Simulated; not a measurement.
# NO on Ru (Ruthenium) (001)

An exercise on one series of results from a longer session: the logs are not shown, and one member is left open.

Program: an electronic-structure code. Level of theory: DFT PBE, scalar-relativistic, plane waves, PAW. These are calculated values, not measurements.

1 further run of the same task is left out (set aside as unsound or not needed).

### The structure to begin with

It takes space group P-6m2 (No. 187, hexagonal). Conventional cell: a = 2.720 Å, b = 2.720 Å, c = 21.297 Å, α = 90.00°, β = 90.00°, γ = 120.00°. Around Ru (site symmetry 3m) lie 9 Ru at 2.60 to 2.72 Å. Ru (site symmetry -6m2) is surrounded by 12 Ru at 2.60 to 2.72 Å.

Coordinates:

```
Ru
1.0
     5.44005    0.00000    0.00000
    -2.72003    4.71122    0.00000
     0.00000    0.00000   21.29677
Ru
12
Direct
  0.16667 0.33333 0.39912
  0.16667 0.83333 0.39912
  0.66667 0.33333 0.39912
  0.66667 0.83333 0.39912
  0.33333 0.16667 0.49643
  0.33333 0.66667 0.49643
  0.83333 0.16667 0.49643
  0.83333 0.66667 0.49643
  0.16667 0.33333 0.59374
  0.16667 0.83333 0.59374
  0.66667 0.33333 0.59374
  0.66667 0.83333 0.59374
```

It is a (001) slab, 4.3 Å thick as cut, with 17 Å of vacuum, in a 2×2 surface cell; its outer planes are Ru (top) and Ru (bottom). An earlier relaxation, lower half held, gave -70536.2285 eV, work function 4.94 eV.

Set-up of the first run:

Miller indices refer to the conventional cell of the relaxed bulk, P6_3/mmc (No. 194): a = 2.720 Å, b = 2.720 Å, c = 4.297 Å, α = 90.00°, β = 90.00°, γ = 120.00°.

input.yaml reads:

```yaml
crystal:
  lattice:
    - [5.4400501827, 0.0, 0.0]
    - [-2.7200250913, 4.711221656, 0.0]
    - [0.0, 0.0, 24.4567694965]
  atoms:
    - { symbol: Ru, position: [0.1666666667, 0.3333333333, 0.3475520347] }
    - { symbol: Ru, position: [0.1666666667, 0.8333333333, 0.3475520347] }
    - { symbol: Ru, position: [0.6666666667, 0.3333333333, 0.3475520347] }
    - { symbol: Ru, position: [0.6666666667, 0.8333333333, 0.3475520347] }
    - { symbol: Ru, position: [0.3333333333, 0.1666666667, 0.4322899251] }
    - { symbol: Ru, position: [0.3333333333, 0.6666666667, 0.4322899251] }
    - { symbol: Ru, position: [0.8333333333, 0.1666666667, 0.4322899251] }
    - { symbol: Ru, position: [0.8333333333, 0.6666666667, 0.4322899251] }
    - { symbol: Ru, position: [0.1666666667, 0.3333333333, 0.5170251642] }
    - { symbol: Ru, position: [0.1666666667, 0.8333333333, 0.5170251642] }
    - { symbol: Ru, position: [0.6666666667, 0.3333333333, 0.5170251642] }
    - { symbol: Ru, position: [0.6666666667, 0.8333333333, 0.5170251642] }
    - { symbol: "N", position: [0.6666666667, 0.8333333333, 0.607797578] }
    - { symbol: O, position: [0.6666666667, 0.8333333333, 0.6552282086] }
basis:
  ecutwfc: 420
kpoints:
  mp_grid: { grid: [6, 6, 1] }
hamiltonian:
  xc: pbe
scf:
  occupations: { method: gaussian, width: 0.1 }
output:
  forces: true
  eigenvalues: true
  write_density: true
  write_potential: true
  elf: true
  volumetric_format: npy
relax:
  adjacent_minimum: "off"
  f_tol: 0.03
  max_steps: 70
  constraints: [{ sites: [0, 1, 2, 3] }]
efield:
  axis: 3
  dipole_correction: true
```

On the command line:

```console
> dft run input.yaml --threads 4 --pin off --max-ram 10240MiB --backend cpu --events-out ev --progress --plain --runs-dir out
```

Among the steps run: Start: NO, top (Ru); NO at the hollow (nearest Ru) site; NO put at a bridge (Ru-Ru) site; NO put at a hollow over Ru site.

One table of the session follows, with a row left open; its other results are not shown here.

It belongs to the step «Adsorption of NO: the sites compared». 

```
                              start  E_ads (eV)  height (Å)  Δφ, top (eV)  Δ dipole (e·Å)
           top (Ru) at (0.67, 0.83)       -2.16        1.76         +0.07           0.000
hollow (nearest Ru) at (0.00, 0.00)           ?           ?             ?               ?
     bridge (Ru-Ru) at (0.92, 0.83)       -2.11        1.52         +0.68          -0.084
     hollow over Ru at (0.83, 0.67)       -2.22        1.26         +1.00          -0.145
```

Q: Estimate the row for hollow (nearest Ru) at (0.00, 0.00) from the others.

The run gave: E_ads (eV): -1.97; height (Å): 1.45; Δφ, top (eV): +0.89; Δ dipole (e·Å): -0.107. In the column «E_ads (eV)» it is the highest.

Limits of these values: A start on a symmetric site keeps its symmetry, so an end may be a saddle point and not a minimum. Spin polarisation is off in the runs that give these values; a magnetic solution could lie lower. Warnings in the runs' records: xc potential rough in thin density.

Time and hardware: 4 of the runs behind this (PBE relaxation; inputs of 14 atoms) took 82 s to 2.4 min of wall time each, on 4 threads of Intel Xeon Platinum 8259CL (Skylake/Cascade Lake). The hosts were shared with other jobs. The program was a development build.
